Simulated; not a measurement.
# TiB2Mo(001) (Amm2 bulk, slab 11 Å thick): simulated STM, part 2 of 2

The task: relax TiB2Mo(001) (Amm2 bulk, slab 11 Å thick) and compute the vacuum tail of its states by energy, as an STM tip samples it.

DFT PBEsol, scalar-relativistic, plane waves, PAW. Earlier steps stand in the parts before.

**3. Densities by energy window**

The windows are in eV from the zero of bias; a denser mesh resolves them.

The input, input.yaml:

```yaml
crystal:
  lattice:
    - [3.07636519, 0.0, 0.0]
    - [0.0, 3.17103308, 0.0]
    - [0.0, 0.0, 28.8975784865]
  atoms:
    - { symbol: Mo, position: [0.5, 0.5, 0.3114447809] }
    - { symbol: B, position: [0.0, 0.0, 0.3364975708] }
    - { symbol: B, position: [0.5, 0.0, 0.3711413706] }
    - { symbol: Ti, position: [0.0, 0.5, 0.3969630005] }
    - { symbol: Mo, position: [0.5, 0.0, 0.4572408902] }
    - { symbol: B, position: [0.0, 0.5, 0.4822936801] }
    - { symbol: B, position: [0.5, 0.5, 0.5164966547] }
    - { symbol: Ti, position: [0.0, 0.0, 0.5413457096] }
    - { symbol: Mo, position: [0.5, 0.5, 0.6021911591] }
    - { symbol: B, position: [0.0, 0.0, 0.6270548314] }
    - { symbol: B, position: [0.5, 0.0, 0.660113221] }
    - { symbol: Ti, position: [0.0, 0.5, 0.685303902] }
basis:
  ecutwfc: 420.0
  fft_grid_basis: typed
kpoints:
  mp_grid: { grid: [16, 16, 1] }
hamiltonian:
  xc: pbesol
  pseudopotentials: { kind: paw }
scf:
  occupations: { method: gaussian, width: 0.1 }
output:
  forces: true
  eigenvalues: true
  band_densities:
    - { e_range: [-2.0, -1.0] }
    - { e_range: [-1.0, -0.5] }
    - { e_range: [-0.5, -0.25] }
    - { e_range: [-0.25, 0.0] }
    - { e_range: [0.0, 0.25] }
    - { e_range: [0.25, 0.5] }
    - { e_range: [0.5, 1.0] }
    - { e_range: [1.0, 1.5] }
  band_residual_tolerance: 1.0e-05
  write_potential: true
  elf: true
  write_density: true
  volumetric_format: npy
efield:
  axis: 3
  dipole_correction: true
  ramp_width: 0.04
checkpoint:
  read: start.run
  write: ck
  compress: false
  write_wavefunctions: false
  write_every: 100000
```

Launch:

```console
$ dft run input.yaml --threads 1 --pin off --max-ram 2211MiB --backend cpu --events-out ev --progress --plain --runs-dir out
```

Log:

```text
Warning: RAYON_NUM_THREADS=1 ignored (pool sized by the plan → 1); use --threads N
Engine: dft, aarch64-unknown-linux-gnu
Pseudopotentials: kind: paw
Pseudopotential: Mo, paw, valence charge 14, recommended cutoff 420 eV (normal), Mo.paw
Pseudopotential: B, paw, valence charge 3, recommended cutoff 420 eV (normal), B.paw
Pseudopotential: Ti, paw, valence charge 12, recommended cutoff 420 eV (normal), Ti.paw
Functional definition: PBEsol
  exchange = pbesol_x
  correlation = pbesol_c
Crystal: 12 atoms, lattice volume = 281.903 Å³
Basis set: ecut = 420 eV, 5549 PW (Γ), exchange–correlation on 48×48×400 points (8 copies of the dense FFT grid, shifted against one another)
Bands: 60, of which v1, the nominal top of the filled ones, is band 48 counted from 1 (47 counted from 0)
Symmetry: 4 space group operations
Space group: Pmm2 (ITA 25), of the structure as read, at distance tolerance 6.6e-5 Å
k-points: 81 of 256
Non-local potential: Mo, projectors of the file, l = 0: 3, l = 1: 2, l = 2: 2, l = 3: 1
Non-local potential: B, projectors of the file, l = 0: 2, l = 1: 2, l = 2: 1
Non-local potential: Ti, projectors of the file, l = 0: 3, l = 1: 2, l = 2: 3, l = 3: 1
PAW form: soft (Blöchl's): semilocal exchange-correlation on the pseudo side does not see the compensation charge
PAW frozen core: Mo, regenerated for the run's functional, and the local potential with it (the file was generated under x = pbe(κ = 0.804, μ = 0.2195149727645171), c = pbe(β = 0.06672455060314922))
PAW frozen core: B, regenerated for the run's functional, and the local potential with it (the file was generated under x = pbe(κ = 0.804, μ = 0.2195149727645171), c = pbe(β = 0.06672455060314922))
PAW frozen core: Ti, regenerated for the run's functional, and the local potential with it (the file was generated under x = pbe(κ = 0.804, μ = 0.2195149727645171), c = pbe(β = 0.06672455060314922))
PAW one-centre angular grid: Mo, 590 points (default); XC on 64 Gauss nodes
PAW one-centre angular grid: B, 110 points (default); XC on 64 Gauss nodes
PAW one-centre angular grid: Ti, 590 points (default); XC on 64 Gauss nodes
Initial density: read from a saved state, or passed on in memory by an earlier SCF of this step, an earlier step, the calling program or the single point that the run made first
Stability of the state it starts from, as read at its close in the unpolarized treatment: not read negative (Ritz values of 1 − χ₀K, real part plus size of imaginary part, from 1.3 to 1.7, by its mixing steps under the symmetry group of the SCF that read it)
Initial wavefunctions: pseudopotential atomic-orbital guess
Functional: x = pbesol(κ = 0.804, μ = 0.12345679012345678), c = pbesol(β = 0.046)
iter 1 solved again at ethr=1.29e-5 eV; its pass at ethr=3.10e-3 eV (dr2=1.24e-2 eV) is discarded
SCF iter   1: F=—  HF=-23036.223293 eV  |F-HF|=—  |Δ(HF+E_count)|=         —  Δρ=7.36e-4  dr2=1.38e-2  ethr=1.29e-5  p=0.019 e·Å  D=1.21e-2 V/Å  ΔV_dip=-0.35 eV  dr2_dipole=3.61e-5  V_vac-E_F(+/−)=3.72/4.07 eV  ⟨swp⟩=2.6  Hψ=32630  notcnv=0
efield: sawtooth ramp at fractional position 0.9800 (handed on by an earlier solve), width 0.0400; the density the first Hamiltonian is built on has a dipole p = 0.019 e·Å; the dipole correction subtracts the counter field D = 1.21e-2 V/Å, which shifts the + side's vacuum level by -0.35 eV against the − side's; the planar-averaged density in the ramp window peaks in size at 3.5e-6 e/Å³
preconditioner: auto → LDOS  [metal: Δε(μ)=0.002 eV  Ē_g=5.708 eV  σ=0.100 eV  W_gap=0.01  n_scr=60 (ndim 8)  ℏωp=15.3 eV  f_vac=0.501  D(μ)=8.83/eV (n_scr^D=68)  β→1.0]
SCF iter   2: F=—  HF=-23036.222858 eV  |F-HF|=—  |Δ(HF+E_count)|=   4.36e-4  Δρ=2.67e-4  dr2=1.16e-3  ethr=1.29e-5  p=0.019 e·Å  D=1.19e-2 V/Å  ΔV_dip=-0.35 eV  dr2_dipole=3.69e-4  V_vac-E_F(+/−)=3.72/4.07 eV  ⟨swp⟩=1.0  Hψ=4863  notcnv=0
SCF iter   3: F=—  HF=-23036.222873 eV  |F-HF|=—  |Δ(HF+E_count)|=   1.53e-5  Δρ=9.99e-5  dr2=1.49e-4  ethr=1.21e-6  p=0.019 e·Å  D=1.21e-2 V/Å  ΔV_dip=-0.35 eV  dr2_dipole=1.98e-6  V_vac-E_F(+/−)=3.73/4.08 eV  ⟨swp⟩=1.8  Hψ=5008  notcnv=0
SCF iter   4: F=—  HF=-23036.222874 eV  |F-HF|=—  |Δ(HF+E_count)|=   1.18e-6  Δρ=2.61e-5  dr2=8.83e-6  ethr=1.55e-7  p=0.019 e·Å  D=1.21e-2 V/Å  ΔV_dip=-0.35 eV  dr2_dipole=9.77e-7  V_vac-E_F(+/−)=3.73/4.08 eV  ⟨swp⟩=2.0  Hψ=5591  notcnv=0
SCF iter   5: F=—  HF=-23036.222790 eV  |F-HF|=—  |Δ(HF+E_count)|=   8.39e-5  Δρ=8.20e-6  dr2=5.64e-7  ethr=9.20e-9  p=0.019 e·Å  D=1.21e-2 V/Å  ΔV_dip=-0.35 eV  dr2_dipole=1.02e-7  V_vac-E_F(+/−)=3.73/4.08 eV  ⟨swp⟩=2.1  Hψ=6686  notcnv=0
SCF iter   6: F=—  HF=-23036.222791 eV  |F-HF|=—  |Δ(HF+E_count)|=   3.81e-7  Δρ=3.80e-6  dr2=1.56e-7  ethr=1.04e-10  p=0.019 e·Å  D=1.21e-2 V/Å  ΔV_dip=-0.35 eV  dr2_dipole=1.50e-8  V_vac-E_F(+/−)=3.73/4.08 eV  ⟨swp⟩=26.3  Hψ=50762  notcnv=0
SCF iter   7: F=-23036.222791 eV  HF=-23036.222791 eV  |F-HF|=5.73e-9  |Δ(HF+E_count)|=   5.67e-8  Δρ=2.25e-6  dr2=3.83e-8  ethr=1.04e-10  p=0.019 e·Å  D=1.22e-2 V/Å  ΔV_dip=-0.35 eV  dr2_dipole=3.34e-9  V_vac-E_F(+/−)=3.73/4.08 eV  ⟨swp⟩=16.7  Hψ=41842  notcnv=0
SCF 1 converged in 7 iterations: F = -23036.222791 eV  dr2 = 3.83e-8
NSCF: frozen V_eff on 39 k-points
efield: sawtooth ramp at fractional position 0.9800 (kept from the solve that this one continues, or follows in the run), width 0.0400; the density the first Hamiltonian is built on has a dipole p = 0.019 e·Å; the dipole correction subtracts the counter field D = 1.22e-2 V/Å, which shifts the + side's vacuum level by -0.35 eV against the − side's; the planar-averaged density in the ramp window peaks in size at 3.5e-6 e/Å³
WARN: The output density's exchange-correlation potential varies sharply where the density is thin. Do not read a vacuum level from v_tot or v_xc, or from such a field of the output density. On a cell that repeats whose density bears no net charge and no dipole along the vacuum's axis use v_es (v_loc + v_h of the components); under efield.dipole_correction with no amplitude use v_es + v_field, which holds any external_charges[].barrier, or the levels of the report's work_function block, which leave it out; under a non-zero efield.amplitude the vacuum is tilted and has no level; on a cell that repeats and bears such a dipole with no correction it is tilted too, and efield.dipole_correction with no amplitude gives each side of its ramp a level where efield: is served; in a cell that repeats whose density bears a net charge (total_charge, or a fill off its count) it is curved and has none; of a slab under crystal.periodic whose density bears no net charge use v_es, which has a level on each side, short of where the two are joined; of another it falls or rises all the way out and has none; of a slab beside external_charges read slab_vacuum_level instead, which it has where they leave it neutral. The grid or the basis barely resolves most such structure, and the values can differ between equally converged runs; as a rule a tighter scf.convergence.dr2_threshold does not remove it. Where the density itself ripples (under the LDA too) a higher basis.ecutwfc lessens it. The files hold the spikes' plane waves up to the density's cutoff. Files: v_tot_of_output_density and the like, and their columns of v_z.tsv (output.write_potential); v_xc_of_output_density and the like, and their columns of v_comp_z.tsv (output.write_potential_components). Measured: with its Gaussian average of σ = 0.25 Å subtracted twice, the exchange-correlation potential is over 0.1 eV at 197 of the grid points where the equally averaged density (valence and model cores) is under 1e-3 e/Å³, and 0.228 eV at the most among them, at an averaged density of 1.8e-8 e/Å³. The input density's (outcome.potential() and, of a run that writes arrays, v_tot and v_xc) is over 0.1 eV, so measured, at 4 points of its own thin density, 0.101 eV at the most. See output.write_potential in the manual, Limitations
SCF converged after 7 iterations
Free energy (F): -23036.222791 eV
Harris-Foulkes:  -23036.222791 eV  (|F-HF|=5.73e-9)
Internal energy: -23036.178663 eV  (E = F + TS)
E sigma→0 (E₀):  -23036.200727 eV
Entropy (-TS):   -0.044128 eV (-3.677 meV/atom)
Fermi energy:    5.456299 eV
Dipole field:    D = 0.012100 V/Å  (p = 0.018850 e·Å, saw-weighted, corrected)
Work function:   Φ+ = 3.7332 eV   Φ− = 4.0828 eV
Levels:          The Fermi level and band energies are counted from a zero that moves with the ramp; work functions are not
--- Per-component energies (eV) ---
  E_band       = -1598.882479
  E_kinetic    = 2437.663946
  E_local      = -137111.243820  (includes V_loc(G=0)·N_el)
  E_nonlocal   = 525.673287
  E_hartree    = 67397.820687
  E_xc         = -1034.121256
  E_vxc        = -1285.059654  (∫ρ·V_xc dr)
  E_paw        = -12950.876123  (= ΣΔE_a)
  E_vpaw       = -961.716684  (= ΣTr[D̂ρ^β])
  E_aug_tail   = 0.000475  (compensation charges beyond the density's cutoff)
  E_efield     = 0.000114  (sawtooth field / dipole correction)
  E_vefield    = 0.120364  (∫n·V_field dr)
  E_ewald      = 57697.769710
  E_core_change = 1.134317  (= ΣΔE_core)
  E_smearing   = -0.044128  (= −TS)
  E_closure    = -0.000000  (closes the sum)
  Σ components = -23036.222791   (vs F -23036.222791, Δ=0.00e0)
--- Forces (eV/Å), atoms counted from 1 ---
  atom   1  Mo     0.00000000     0.00000000     1.40495690
  atom   2  B      0.00000000     0.00000000    -0.03443238
  atom   3  B      0.00000000     0.00000000    -0.73064091
  atom   4  Ti     0.00000000     0.00000000    -0.64676638
  atom   5  Mo     0.00000000     0.00000000     0.13736732
  atom   6  B      0.00000000     0.00000000    -0.15117723
  atom   7  B      0.00000000     0.00000000    -0.01776645
  atom   8  Ti     0.00000000     0.00000000    -0.00695155
  atom   9  Mo     0.00000000     0.00000000    -0.00923037
  atom  10  B      0.00000000     0.00000000     0.01959425
  atom  11  B      0.00000000     0.00000000     0.00706887
  atom  12  Ti     0.00000000     0.00000000     0.02795514
  max |Σ_I F_I| component: 2.28e-5 eV/Å
--- Band table (eV; the first three rows and the last of 81) ---
  k-point 0: bands = ["-55.4352", "-55.3543", "-55.3328", "-51.4443", "-50.8157", "-50.7689", "-29.6383", "-29.5901", "-29.5319", "-29.5230", "-29.4780", "-29.4146", "-29.3320", "-29.3154", "-29.2171", "-27.9826", "-27.7027", "-27.6326", "-27.2553", "-27.1825", "-27.1489", "-27.0751", "-27.0729", "-27.0577", "-6.3884", "-6.0266", "-5.6412", "-1.8230", "-1.4448", "-1.1503", "1.5666", "1.6794", "2.0436", "2.0967", "2.2731", "2.2972", "2.3351", "2.3823", "2.5846", "2.6688", "2.8846", "2.9990", "3.9146", "4.1762", "4.4907", "5.2267", "5.4837", "5.8665", "5.8725", "6.0464", "6.1062", "6.3765", "6.4568", "6.6577", "7.2612", "7.3606", "7.5170", "7.5239", "7.5951", "7.5956"]
  k-point 1: bands = ["-55.4344", "-55.3535", "-55.3320", "-51.4436", "-50.8151", "-50.7683", "-29.6373", "-29.5890", "-29.5441", "-29.5219", "-29.4893", "-29.4132", "-29.3425", "-29.3141", "-29.2161", "-27.9819", "-27.7100", "-27.6318", "-27.2539", "-27.1816", "-27.1559", "-27.0797", "-27.0745", "-27.0573", "-6.3381", "-5.9847", "-5.6074", "-1.7625", "-1.3885", "-1.0935", "1.4139", "1.5794", "1.9188", "2.0501", "2.0611", "2.2915", "2.3503", "2.3802", "2.6506", "2.7592", "2.9913", "3.1798", "3.9343", "4.2866", "4.5467", "5.2444", "5.4885", "5.6239", "5.7465", "5.8260", "6.2174", "6.3911", "6.4314", "6.6742", "7.1938", "7.2947", "7.4527", "7.5631", "7.5747", "7.6672"]
  k-point 2: bands = ["-55.4320", "-55.3511", "-55.3299", "-51.4419", "-50.8134", "-50.7666", "-29.6347", "-29.5860", "-29.5770", "-29.5261", "-29.5149", "-29.4094", "-29.3722", "-29.3102", "-29.2132", "-27.9797", "-27.7308", "-27.6298", "-27.2502", "-27.1804", "-27.1745", "-27.0989", "-27.0730", "-27.0561", "-6.1926", "-5.8643", "-5.5098", "-1.5879", "-1.2259", "-0.9284", "0.9727", "1.2938", "1.5967", "1.9549", "2.0560", "2.2567", "2.3361", "2.4363", "2.5946", "2.9389", "3.1257", "3.5337", "3.9823", "4.5017", "4.7801", "5.1648", "5.2877", "5.4636", "5.4941", "5.7315", "6.1070", "6.2460", "6.3823", "6.6411", "7.0186", "7.1142", "7.2868", "7.5194", "7.6278", "7.7684"]
  k-point 80: bands = ["-55.3844", "-55.3036", "-55.2852", "-51.4064", "-50.7767", "-50.7302", "-29.7764", "-29.7458", "-29.7220", "-29.6431", "-29.5574", "-29.5450", "-29.5226", "-29.5178", "-29.4374", "-27.9496", "-27.8610", "-27.8286", "-27.3069", "-27.2751", "-27.2601", "-27.2395", "-27.2127", "-27.1605", "-3.3863", "-3.1833", "-2.9564", "-2.8995", "-2.7206", "-2.6579", "0.8615", "0.9008", "0.9610", "1.0551", "1.2191", "1.6067", "1.8938", "1.8972", "1.8995", "2.1637", "2.4292", "2.5781", "3.9311", "3.9887", "4.1186", "4.2660", "6.3478", "6.5332", "6.5551", "6.5927", "7.3937", "7.5455", "7.6672", "7.7415", "8.1785", "8.1881", "8.3127", "8.3634", "8.4024", "8.5018"]
--- Band densities, each state counted as filled ---
  window                                       electrons  max residual (eV)  cut levels
  e_range: [-2, -1]                             7.429688             3.5e-9           0
  e_range: [-1, -0.5]                           2.156250             3.5e-9           0
  e_range: [-0.5, -0.25]                        1.054688             3.3e-9           0
  e_range: [-0.25, 0]                           2.148438             4.7e-9           0
  e_range: [0, 0.25]                            1.726562             4.1e-6           0
  e_range: [0.25, 0.5]                          1.648438             3.5e-6           0
  e_range: [0.5, 1]                             3.632812             3.5e-6           0
  e_range: [1, 1.5]                             3.710938             3.5e-6           0
```

Wall time 6.3 min (1 thread of Arm Neoverse V2, shared host); peak memory 1.1 GiB.

This gives work function 3.73 eV (top face), 4.08 eV (bottom face); dipole along +c 0.019 e·Å per cell.

band_densities.tsv:

```
# window	n_electrons	max_residual_ev	n_cut_levels
# fermi_ev = 5.456299
# range_zeros_ev = 5.456299
# range_zeros_ev: from where a range's energies are measured, in spin up and in spin down where the run solves two channels
e_range_-2_-1	7.429688	3.489e-9	0
e_range_-1_-0.5	2.156250	3.458e-9	0
e_range_-0.5_-0.25	1.054688	3.334e-9	0
e_range_-0.25_0	2.148438	4.716e-9	0
e_range_0_0.25	1.726562	4.078e-6	0
e_range_0.25_0.5	1.648438	3.490e-6	0
e_range_0.5_1	3.632812	3.473e-6	0
e_range_1_1.5	3.710938	3.475e-6	0
```

**4. STM images**

Simulated STM (Tersoff–Hamann, s-wave tip, no tip–sample forces).

Images at several biases, each described by its contrast.

| bias | set point (e/Å³) | corrugation | brightest over |
| --- | --- | --- | --- |
| −2.00 V | 4.4 × 10⁻³ | 5 pm | Mo atoms about 2.4 Å below slab's top atoms |
| −1.00 V | 3.7 × 10⁻³ | 14 pm | top Ti atoms |
| −0.50 V | 3.2 × 10⁻³ | 16 pm | top Ti atoms |
| −0.25 V | 2.8 × 10⁻³ | 15 pm | top Ti atoms |
| +0.25 V | 1.5 × 10⁻³ | 17 pm | B atoms about 1.7 Å below slab's top atoms |
| +0.50 V | 3.2 × 10⁻³ | 23 pm | top Ti atoms |
| +1.00 V | 6.0 × 10⁻³ | 37 pm | top Ti atoms |
| +1.50 V | 9.2 × 10⁻³ | 63 pm | top Ti atoms |

The slab has states at the Fermi level, though not all of them need reach the top face. Its work function (top face) is 3.73 eV.

Constant-current image at a set point of 1.2 × 10⁻³ e/Å³, bias −0.25 V (filled states), over one surface cell. Columns run along a, rows up along b; exposed atoms at Ti (0.00, 0.50), B (0.50, 0.00), B (0.00, 0.00), Mo (0.50, 0.50).

Values in pm, 16 rows by 16 columns:
```
5.47 5.28 4.74 3.92 2.92 1.89 0.97 0.34 0.11 0.34 0.97 1.89 2.92 3.92 4.74 5.28
5.62 5.44 4.91 4.11 3.13 2.13 1.25 0.63 0.41 0.63 1.25 2.13 3.13 4.11 4.91 5.44
5.84 5.66 5.15 4.38 3.45 2.49 1.66 1.07 0.87 1.07 1.66 2.49 3.45 4.38 5.15 5.66
6.08 5.91 5.43 4.69 3.80 2.90 2.12 1.58 1.39 1.58 2.12 2.90 3.80 4.69 5.43 5.91
6.31 6.15 5.69 4.99 4.15 3.30 2.56 2.06 1.88 2.06 2.56 3.30 4.15 4.99 5.69 6.15
6.50 6.35 5.91 5.24 4.44 3.63 2.93 2.46 2.29 2.46 2.93 3.63 4.44 5.24 5.91 6.35
6.63 6.48 6.05 5.40 4.63 3.85 3.18 2.72 2.56 2.72 3.18 3.85 4.63 5.40 6.05 6.48
6.67 6.52 6.10 5.46 4.70 3.93 3.26 2.81 2.65 2.81 3.26 3.93 4.70 5.46 6.10 6.52
6.63 6.48 6.05 5.40 4.63 3.85 3.18 2.72 2.56 2.72 3.18 3.85 4.63 5.40 6.05 6.48
6.50 6.35 5.91 5.24 4.44 3.63 2.93 2.46 2.29 2.46 2.93 3.63 4.44 5.24 5.91 6.35
6.31 6.15 5.69 4.99 4.15 3.30 2.56 2.06 1.88 2.06 2.56 3.30 4.15 4.99 5.69 6.15
6.08 5.91 5.43 4.69 3.80 2.90 2.12 1.58 1.39 1.58 2.12 2.90 3.80 4.69 5.43 5.91
5.84 5.66 5.15 4.38 3.45 2.49 1.66 1.07 0.87 1.07 1.66 2.49 3.45 4.38 5.15 5.66
5.62 5.44 4.91 4.11 3.13 2.13 1.25 0.63 0.41 0.63 1.25 2.13 3.13 4.11 4.91 5.44
5.47 5.28 4.74 3.92 2.92 1.89 0.97 0.34 0.11 0.34 0.97 1.89 2.92 3.92 4.74 5.28
5.42 5.23 4.68 3.85 2.84 1.81 0.87 0.23 0.00 0.23 0.87 1.81 2.84 3.85 4.68 5.23
```

The brightest spots lie over the top Ti atoms; the darkest points are over the B atoms about 0.7 Å below the slab's top atoms. The corrugation is 7 pm at a mean tip height of 3.0 Å. So weak a contrast depends on the k-mesh and on the tip.

Constant-current image at a set point of 6.2 × 10⁻⁴ e/Å³, bias +0.25 V (empty states), over one surface cell. Columns run along a, rows up along b; exposed atoms at Ti (0.00, 0.50), B (0.50, 0.00), B (0.00, 0.00), Mo (0.50, 0.50).

Values in pm, 16 rows by 16 columns:
```
8.12 7.85 7.08 5.89 4.42 2.85 1.43 0.45 0.10 0.45 1.43 2.85 4.42 5.89 7.08 7.85
7.98 7.72 6.98 5.84 4.45 2.96 1.63 0.70 0.37 0.70 1.63 2.96 4.45 5.84 6.98 7.72
7.75 7.51 6.82 5.77 4.48 3.12 1.91 1.07 0.77 1.07 1.91 3.12 4.48 5.77 6.82 7.51
7.45 7.23 6.61 5.66 4.51 3.29 2.22 1.49 1.22 1.49 2.22 3.29 4.51 5.66 6.61 7.23
7.12 6.93 6.38 5.53 4.51 3.46 2.53 1.89 1.67 1.89 2.53 3.46 4.51 5.53 6.38 6.93
6.83 6.66 6.16 5.41 4.51 3.59 2.78 2.23 2.03 2.23 2.78 3.59 4.51 5.41 6.16 6.66
6.62 6.46 6.01 5.32 4.51 3.67 2.94 2.45 2.27 2.45 2.94 3.67 4.51 5.32 6.01 6.46
6.55 6.39 5.95 5.29 4.50 3.69 2.99 2.52 2.36 2.52 2.99 3.69 4.50 5.29 5.95 6.39
6.62 6.46 6.01 5.32 4.51 3.67 2.94 2.45 2.27 2.45 2.94 3.67 4.51 5.32 6.01 6.46
6.83 6.66 6.16 5.41 4.51 3.59 2.78 2.23 2.03 2.23 2.78 3.59 4.51 5.41 6.16 6.66
7.12 6.93 6.38 5.53 4.51 3.46 2.53 1.89 1.67 1.89 2.53 3.46 4.51 5.53 6.38 6.93
7.45 7.23 6.61 5.66 4.51 3.29 2.22 1.49 1.22 1.49 2.22 3.29 4.51 5.66 6.61 7.23
7.75 7.51 6.82 5.77 4.48 3.12 1.91 1.07 0.77 1.07 1.91 3.12 4.48 5.77 6.82 7.51
7.98 7.72 6.98 5.84 4.45 2.96 1.63 0.70 0.37 0.70 1.63 2.96 4.45 5.84 6.98 7.72
8.12 7.85 7.08 5.89 4.42 2.85 1.43 0.45 0.10 0.45 1.43 2.85 4.42 5.89 7.08 7.85
8.17 7.90 7.11 5.90 4.41 2.81 1.37 0.36 0.00 0.36 1.37 2.81 4.41 5.90 7.11 7.90
```

The brightest spots lie over the B atoms about 1.7 Å below the slab's top atoms; the darkest points are over the B atoms about 0.7 Å below the slab's top atoms. The corrugation is 8 pm at a mean tip height of 3.0 Å. So weak a contrast depends on the k-mesh and on the tip.

**5. More from the same densities**

Decay of the current with height.

Near 4 Å the plane average falls as exp(−1.92 z/Å), a factor of 6.8 per ångström, which gives an apparent barrier of 3.5 eV (0.952 eV Å² times the slope squared). The vacuum level lies 3.73 eV above zero bias. 

Shares of each window's states by atomic plane (%), top plane first:

| window (eV) | states | 1 Ti | 2 B | 3 B | 4 Mo | 5 Ti | 6 B | 7 B | 8 Mo |
| --- | --- | --- | --- | --- | --- | --- | --- | --- | --- |
| -2 to -1 | 7.43 | 10 | 4 | 6 | 13 | 13 | 5 | 6 | 14 |
| -1 to -0.5 | 2.16 | 9 | 4 | 5 | 8 | 12 | 5 | 6 | 10 |
| -0.5 to -0.25 | 1.05 | 5 | 1 | 2 | 4 | 3 | 2 | 4 | 7 |
| -0.25 to +0 | 2.15 | 25 | 6 | 3 | 7 | 7 | 2 | 2 | 4 |
| +0 to +0.25 | 1.73 | 27 | 7 | 4 | 7 | 7 | 2 | 3 | 5 |
| +0.25 to +0.5 | 1.65 | 37 | 8 | 3 | 5 | 10 | 3 | 2 | 5 |
| +0.5 to +1 | 3.63 | 28 | 7 | 3 | 6 | 8 | 3 | 3 | 6 |
| +1 to +1.5 | 3.71 | 23 | 6 | 4 | 8 | 10 | 4 | 4 | 7 |

**6. Results**

The summary covers parts 1 to 2.

```
                            quantity         value
             work function, top face       3.73 eV
         gap of the slab on its mesh  none (metal)
corrugation at −0.25 V, tip 3.0 Å up          7 pm
corrugation at +0.25 V, tip 3.0 Å up          8 pm
```

**Reading.** At −0.25 V the brightest spots lie over the top Ti atoms; the darkest points are over the B atoms about 0.7 Å below the slab's top atoms. At +0.25 V the brightest spots lie over the B atoms about 1.7 Å below the slab's top atoms; the darkest points are over the B atoms about 0.7 Å below the slab's top atoms. The model has an s-wave tip and no tip-sample forces.
